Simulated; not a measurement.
**GeSb2Te4: bonding charge in real space**

Aim: see in GeSb2Te4 how the density differs from that of free atoms, which states sit where, where a hole goes, where an added electron goes, how the density follows a moved atom, how expansion changes the bonding charge and how the functional moves the density. The geometry is as listed and is not relaxed.

Method: DFT PBE, scalar-relativistic, plane waves, PAW.

**1. The starting structure**

It takes space group R3m (No. 160, trigonal). The conventional cell has a = 4.309 Å, b = 4.309 Å, c = 41.691 Å, α = 90.00°, β = 90.00°, γ = 120.00°. Around Ge (site symmetry 3m) lie 6 Te at 2.86 to 3.32 Å. Sb (site symmetry 3m) has 6 Te at 3.02 to 3.21 Å as nearest neighbours. Sb (site symmetry 3m) has 6 Te at 3.03 to 3.16 Å as nearest neighbours. Te (site symmetry 3m) is surrounded by 3 Ge at 2.86 Å. Around Te (site symmetry 3m) lie 3 Sb at 3.02 Å. Te (site symmetry 3m) has 6 Sb at 3.16 to 3.21 Å as nearest neighbours. Around Te (site symmetry 3m) lie 3 Sb at 3.03 Å and 3 Ge at 3.32 Å.

As a file:

```xyz
7
Lattice="-2.1547 3.7321 0.0000 -4.3095 0.0000 0.0000 -2.1547 1.2440 13.8971" Properties=species:S:1:pos:R:3 pbc="T T T"
Ge   -4.3095    2.4881    9.8860
Sb   -4.3095    2.4881    3.8854
Sb   -2.1547    1.2440   13.8132
Te   -2.1547    1.2440    8.4676
Te   -6.4642    3.7321    5.5935
Te   -2.1547    1.2440    1.8637
Te   -6.4642    3.7321   12.0788
```

The structure comes from the Materials Project (structure only).

**2. Self-consistent density**

input.yaml reads:

```yaml
crystal:
  lattice:
    - [-2.1547300807, 3.7321019763, 0.0]
    - [-4.3094601614, 0.0, 0.0]
    - [-2.1547300807, 1.2440339921, 13.8970814052]
  atoms:
    - { symbol: Ge, position: [0.429543, 0.429543, 0.711371] }
    - { symbol: Sb, position: [0.573472, 0.573472, 0.279584] }
    - { symbol: Sb, position: [0.002012, 0.002012, 0.993964] }
    - { symbol: Te, position: [0.13023, 0.13023, 0.60931] }
    - { symbol: Te, position: [0.865835, 0.865835, 0.402495] }
    - { symbol: Te, position: [0.28863, 0.28863, 0.13411] }
    - { symbol: Te, position: [0.710279, 0.710279, 0.869163] }
basis:
  ecutwfc: 500
  fft_grid_basis: typed
kpoints:
  mp_grid: { grid: [9, 9, 8] }
hamiltonian:
  xc: pbe
  pseudopotentials: { kind: paw }
scf:
  occupations: { method: gaussian, width: 0.05 }
output:
  forces: true
  stress: true
  eigenvalues: true
  bader: true
  write_density: true
  volumetric_format: npy
  elf: true
```

Launch:

```sh
$ dft run input.yaml --threads 2 --pin off --max-ram 4096MiB --backend cpu --events-out ev --progress --plain --runs-dir out
```

The program printed (excerpt; [...] marks lines left out):

```text
Warning: crystal.symmetry: narrowed to the stabiliser of the k-point mesh — unitary ops 6 → 2; excluded 4 operations that carry a point of the 9×9×8 mesh (shift [0, 0, 0]) off the mesh (the run samples exactly the mesh kpoints.mp_grid names, as under crystal.symmetry.detect: false, and [...]
Warning: RAYON_NUM_THREADS=2 ignored (pool sized by the plan → 2); use --threads N
[...]
Pseudopotentials: kind: paw
Pseudopotential: Ge, paw, valence charge 14, recommended cutoff 420 eV (normal), Ge.paw
Pseudopotential: Sb, paw, valence charge 15, recommended cutoff 420 eV (normal), Sb.paw
Pseudopotential: Te, paw, valence charge 16, recommended cutoff 420 eV (normal), Te.paw
Functional definition: PBE
[...]
Crystal: 7 atoms, lattice volume = 223.512 Å³
[...]
  atom   2  Sb     0.00000426    -0.00000246     0.07561782
  atom   3  Sb     0.00000026    -0.00000015    -0.03368103
  atom   4  Te     0.00000149    -0.00000086     0.07777071
  atom   5  Te    -0.00000095     0.00000055    -0.02496005
  atom   6  Te    -0.00000224     0.00000129    -0.00411321
  atom   7  Te     0.00000067    -0.00000038    -0.04753022
[...]
--- Stress (GPa, compression-positive) ---
        0.046735       0.000019       0.000009
        0.000019       0.046757      -0.000005
        0.000009      -0.000005       0.339724
  P = ⅓ Tr σ = 0.1444 GPa (1.444 kbar)
--- Band table (eV; the first three rows and the last of 185) ---
[...]
--- Bader charges: 7 sites ---
  site symbol  charge [e]  shift [e]
     0     Ge      0.3588     0.0000
     1     Sb      0.5178     0.0000
     2     Sb      0.5397     0.0000
     3     Te     -0.3434     0.0000
     4     Te     -0.2668     0.0000
     5     Te     -0.4570     0.0000
     6     Te     -0.3491     0.0000
  estimated error of the sums over rays = 3.2e-4 e
```

Wall time 2.6 min (2 threads of Intel Xeon Platinum 8488C (Sapphire Rapids), shared host); peak memory 2.2 GiB.

**3. Density, ELF and deformation density**


Density in a lattice plane of the grid's cell (edges 4.31 and 41.69 Å, at 0.000 of the third edge), which holds Ge and Sb and Te.

Values in e/Å³, 12 rows by 6 columns:
```
 0.04  0.05  0.10  0.13  0.10  0.05
 0.14  0.09  0.05  0.05  0.05  0.09
 0.12  0.10  0.13  0.20  0.14  0.10
 0.06  0.07  0.15  0.25  0.15  0.07
 3.74  0.47  0.10  0.05  0.10  0.47
 0.01  0.02  0.05  0.08  0.05  0.02
 8.82  1.00  0.13  0.06  0.13  1.00
 0.07  0.08  0.15  0.24  0.15  0.08
 0.09  0.08  0.10  0.13  0.10  0.08
 0.22  0.13  0.05  0.04  0.05  0.13
 0.04  0.05  0.13  0.23  0.13  0.05
22.08  1.62  0.15  0.06  0.15  1.62
```
Columns run along the first of these edges and rows up along the second, over one cell in 6 and 12 even steps from the bottom left corner. Atoms in the plane (fractional): Ge at (0.00, 0.57), Sb at (0.00, 0.43), Sb at (0.00, 1.00), Te at (1.00, 0.87), Te at (1.00, 0.13), Te at (0.00, 0.71), Te at (1.00, 0.29).

ELF in the same plane.

Values, 12 rows by 6 columns:
```
0.15 0.10 0.20 0.33 0.20 0.10
0.66 0.38 0.09 0.19 0.09 0.38
0.41 0.25 0.31 0.43 0.31 0.25
0.17 0.13 0.34 0.42 0.34 0.13
0.22 0.48 0.20 0.07 0.20 0.48
0.01 0.03 0.09 0.13 0.09 0.03
0.03 0.36 0.31 0.09 0.31 0.36
0.21 0.16 0.34 0.41 0.34 0.16
0.42 0.19 0.20 0.40 0.20 0.19
0.70 0.51 0.09 0.12 0.09 0.51
0.07 0.09 0.31 0.42 0.31 0.09
0.00 0.28 0.34 0.08 0.34 0.28
```
Columns run along the first of these edges and rows up along the second, over one cell in 6 and 12 even steps from the bottom left corner. Atoms in the plane (fractional): Ge at (0.00, 0.57), Sb at (0.00, 0.43), Sb at (0.00, 1.00), Te at (1.00, 0.87), Te at (1.00, 0.13), Te at (0.00, 0.71), Te at (1.00, 0.29).

Both are smooth fields of the valence electrons: close to the nuclei they are not physical.

Outside the cores ELF peaks at 0.75 beside Te, off the lines to its neighbours, 1.3 Å from Te; 0.69 on the Te–Ge line, 1.3 Å from Te; 0.67 on the Te–Sb line, 1.3 Å from Te.

The reference for the deformation density is the superposition of neutral spherical atoms (taken from a run stopped after its first cycle, not shown).

Deformation density: the crystal less neutral atoms. These are valence pseudo-densities (PAW): inside the atomic spheres they are not the true ones.

Deformation density in a lattice plane of the grid's cell (edges 4.31 and 14.12 Å, at 0.002 of the third edge), which holds Sb.

Ten even steps from ' ' (-28.87 × 10⁻³ e/Å³) to '@' (31.15 × 10⁻³ e/Å³):
```
--::==##++****::
    ##%%==++%%++
----====----====
------==++**++==
================
++====++==::--++
::    --++====++
::----::--====--
==##%%++========
++++++++++======
--======--++##**
::--====--::----
--++====++==    
++++--::==++++++
======++========
====##@@%%++==--
==++++****++==--
::++##++++##**::
--==++++++**++--
  ==..--==--..==
```
Columns run along the first of these edges and rows up along the second, over one cell in 8 and 20 even steps from the bottom left corner. Atoms in the plane (fractional): Sb at (0.00, 0.99).

What does the deformation density say about the bonding?

- Ge–Te (2.86 Å): Δρ is +0.07 e/Å³ at the midpoint.
- Sb–Te (3.02 Å): Δρ is +0.06 e/Å³ at the midpoint.
- Sb–Te (3.16 Å): Δρ is +0.04 e/Å³ at the midpoint.
- Outside the cores the largest gain is 0.07 e/Å³, 1.4 Å from a Te nucleus, and the largest loss 0.06 e/Å³, at the edge of the Ge core regions.
- In all about 0.14 e an atom is rearranged against the free atoms.
- Bader charges: Ge +0.36, Sb +0.53 and Te −0.46 to −0.27 e.

**4. Densities by energy window**

The windows are set from the levels of the base run, in eV from its Fermi level.

Changes to input.yaml since step 2:

```diff
@@ -23,9 +23,28 @@
   occupations: { method: gaussian, width: 0.05 }
+  n_extra_bands: 7
 output:
   forces: true
-  stress: true
+  stress: false
   eigenvalues: true
-  bader: true
-  write_density: true
+  bader: false
+  write_density: false
   volumetric_format: npy
-  elf: true
+  band_densities:
+    - { e_range: [-0.78, -0.17] }
+    - { e_range: [0.17, 0.78] }
+    - { e_range: [-5.69, -3.84] }
+    - { e_range: [-3.84, -2.01] }
+    - { e_range: [-5.7, -0.15] }
+    - { e_range: [-9.84, -6.26] }
+    - { e_range: [-13.29, -10.79] }
+  dos:
+    e_range: [-30, 8]
+    de: 0.02
+    method: { smearing: { sigma: 0.03, scheme: gaussian } }
+    projected: { site_lists: { Ge: [Ge], Sb: [Sb], Te: [Te] } }
+checkpoint:
+  read: start.run
+  write: ck
+  compress: false
+  write_wavefunctions: false
+  write_every: 100000
```

Launch:

```sh
$ dft run input.yaml --threads 2 --pin off --max-ram 4096MiB --backend cpu --events-out ev --progress --plain --runs-dir out
```

The program printed (excerpt; [...] marks lines left out):

```text
Warning: crystal.symmetry: narrowed to the stabiliser of the k-point mesh — unitary ops 6 → 2; excluded 4 operations that carry a point of the 9×9×8 mesh (shift [0, 0, 0]) off the mesh (the run samples exactly the mesh kpoints.mp_grid names, as under crystal.symmetry.detect: false, and [...]
Warning: RAYON_NUM_THREADS=2 ignored (pool sized by the plan → 2); use --threads N
scf.n_extra_bands = 7 over 54 filled bands (N_el = 108.0): the run solves 61 bands
[...]
[... 2 set-up lines as earlier in the session ...]
[...]
  window                                       electrons  max residual (eV)  cut levels
  e_range: [-0.78, -0.17]                       0.888889             2.3e-6           0
  e_range: [0.17, 0.78]                         2.419753             1.2e-6           0
  e_range: [-5.69, -3.84]                       5.987654             1.8e-6           0
  e_range: [-3.84, -2.01]                      10.669753             1.8e-6           0
  e_range: [-5.7, -0.15]                       24.000000             2.4e-6           0
  e_range: [-9.84, -6.26]                       6.000000             2.3e-6           0
  e_range: [-13.29, -10.79]                     8.000000             2.4e-6           0
```

It took 3 min on 2 threads of Intel Xeon Platinum 8488C (Sapphire Rapids), shared host; peak memory 2.5 GiB.

| window (eV from the valence-band maximum) | what it holds | electrons a cell | main Löwdin character |
| --- | --- | --- | --- |
| −13.1 to −10.6 eV | a separate group of bands | 8.00 | Te 5s (75 %) and Sb 5s (10 %) |
| −9.7 to −6.1 eV | a separate group of bands | 6.00 | Sb 5s (40 %), Ge 4s (20 %) and Te 5s (20 %) |
| −5.5 to 0.0 eV | the whole upper valence band | 24.00 | Te 5p (65 %), Sb 5p (20 %) and Ge 4p (10 %) |
| −5.5 to −3.7 eV | the lower third of the upper valence band | 5.99 | Te 5p (55 %) and Sb 5p (35 %) |
| −3.7 to −1.8 eV | the middle third of the upper valence band | 10.67 | Te 5p (60 %), Sb 5p (25 %) and Ge 4p (10 %) |
| −0.6 to 0.0 eV | the top of the valence band | 0.89 | Te 5p (65 %) and Sb 5p (10 %) |
| +0.3 to +1.0 eV | the bottom of the conduction band | 2.42 | Sb 5p (50 %), Te 5p (35 %) and Ge 4p (10 %) |

Density of the top of the valence band, scaled to one electron a cell, in a lattice plane of the grid's cell (edges 4.31 and 14.12 Å, at 0.002 of the third edge), which holds Sb.

Ten even steps from ' ' (0.70 × 10⁻³ per Å³) to '@' (36.94 × 10⁻³ per Å³):
```
....          ..
....    ....    
                
                
                
--**==..      ..
******++..    ::
==----==::    ..
--%%@@**..      
  ..::..        
          ::--::
..        ......
..        ..::::
            ....
                
                
    ..::::..    
      ....      
::..          ..
                
```
Columns run along the first of these edges and rows up along the second, over one cell in 8 and 20 even steps from the bottom left corner. Atoms in the plane (fractional): Sb at (0.00, 0.99).

Löwdin projections on the PAW files' atomic orbitals give Te 5p (65 %) and Sb 5p (10 %). In space (atomic cells sized by Bader volumes) the density divides as Te about 70 %, Sb about 15 % and Ge about 15 %. 

(Part 1 of 4 ends here.)
